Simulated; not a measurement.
# AsP: symmetry broken, then relaxed

This session takes AsP and sets out to relax the cell, break the symmetry and see whether a relaxation comes back and disturb the structure and relax it again.

Method: DFT PBEsol, scalar-relativistic, plane waves, PAW.

2 further runs of the same task are left out: 2 that didn't finish.

### Step 1. The starting structure

It takes space group R3m (No. 160, trigonal). The conventional cell has a = 3.685 Å, b = 3.685 Å, c = 9.979 Å, α = 90.00°, β = 90.00°, γ = 120.00°. P (site symmetry 3m) has 3 As at 2.45 Å as nearest neighbours. As (site symmetry 3m) has 3 P at 2.45 Å as nearest neighbours.

As a file:

```cif
data_structure
_symmetry_space_group_name_H-M 'R3m:H'
_symmetry_Int_Tables_number 160
_cell_length_a 3.6853
_cell_length_b 3.6853
_cell_length_c 9.9788
_cell_angle_alpha 90.000
_cell_angle_beta 90.000
_cell_angle_gamma 120.000
_cell_volume 117.37
loop_
_atom_site_label
_atom_site_type_symbol
_atom_site_symmetry_multiplicity
_atom_site_Wyckoff_symbol
_atom_site_fract_x
_atom_site_fract_y
_atom_site_fract_z
_atom_site_occupancy
P1 P 3 a 0.00000 0.00000 0.22748 1
As1 As 3 a 0.66667 0.33333 0.10586 1
```

The structure comes from the Materials Project (structure only).

### Step 2. A first look at the start

File input.yaml:

```yaml
crystal:
  lattice:
    - [1.8426322155, 1.0638442056, 3.3262746275]
    - [-1.8426322155, 1.0638442056, 3.3262746275]
    - [0.0, -2.1276884113, 3.3262746275]
  atoms:
    - { symbol: P, position: [0.772523, 0.772523, 0.772523] }
    - { symbol: As, position: [0.227477, 0.227477, 0.227477] }
basis:
  ecutwfc: 420
kpoints:
  mp_grid: { grid: [6, 6, 6] }
hamiltonian:
  xc: pbesol
scf:
  occupations: { method: gaussian, width: 0.1 }
output:
  forces: true
  stress: true
  eigenvalues: true
```

Launch:

```sh
$ dft run input.yaml --threads 1 --pin off --max-ram 2560MiB --backend cpu --events-out ev --progress --plain --runs-dir out
```

The log of the run, shortened:

```text
Warning: RAYON_NUM_THREADS=1 ignored (pool sized by the plan → 1); use --threads N
[...]
Pseudopotentials: kind: paw
Pseudopotential: P, paw, valence charge 5, recommended cutoff 420 eV (normal), P.paw
Pseudopotential: As, paw, valence charge 15, recommended cutoff 420 eV (normal), As.paw
Functional definition: PBEsol
[...]
Crystal: 2 atoms, lattice volume = 39.122 Å³
Basis set: ecut = 420 eV, 773 PW (Γ), exchange–correlation on 54×54×54 points (8 copies of the dense FFT grid, shifted against one another)
Bands: 14, of which v1, the nominal top of the filled ones, is band 10 counted from 1 (9 counted from 0)
Symmetry: 6 space group operations
Space group: R3m (ITA 160), of the structure as read, at distance tolerance 3.4e-5 Å
[...]
SCF converged after 6 iterations
Free energy (F): -5553.007292 eV
[...]
E sigma→0 (E₀):  -5553.006453 eV
Entropy (-TS):   -0.001678 eV (-0.839 meV/atom)
Fermi energy:    9.897152 eV
[...]
--- Forces (eV/Å), atoms counted from 1 ---
  atom   1  P     -0.00000000    -0.00000000     0.15623749
  atom   2  As     0.00000000     0.00000000    -0.15623933
[...]
--- Stress (GPa, compression-positive) ---
       -3.851309       0.000000      -0.000000
        0.000000      -3.851309      -0.000000
       -0.000000      -0.000000      -3.225528
  P = ⅓ Tr σ = -3.6427 GPa (-36.427 kbar)
--- Band table (eV; the first three rows and the last of 32) ---
  k-point 0: bands = ["-26.6734", "-26.6734", "-26.6461", "-26.6461", "-26.6367", "-5.4460", "4.8657", "7.2674", "7.4660", "7.4660", "11.4067", "12.6392", "12.6392", "16.0255"]
[...]
```

It took 2.1 s on 1 thread of Arm Neoverse V1, shared host; peak memory 0.29 GiB.

From the probe: pressure -3.6 GPa, largest force 0.16 eV/Å, gap on this mesh none (metal). By this gap the next run takes a mesh of 12×12×12.

(Continued in part 2 of 4.)
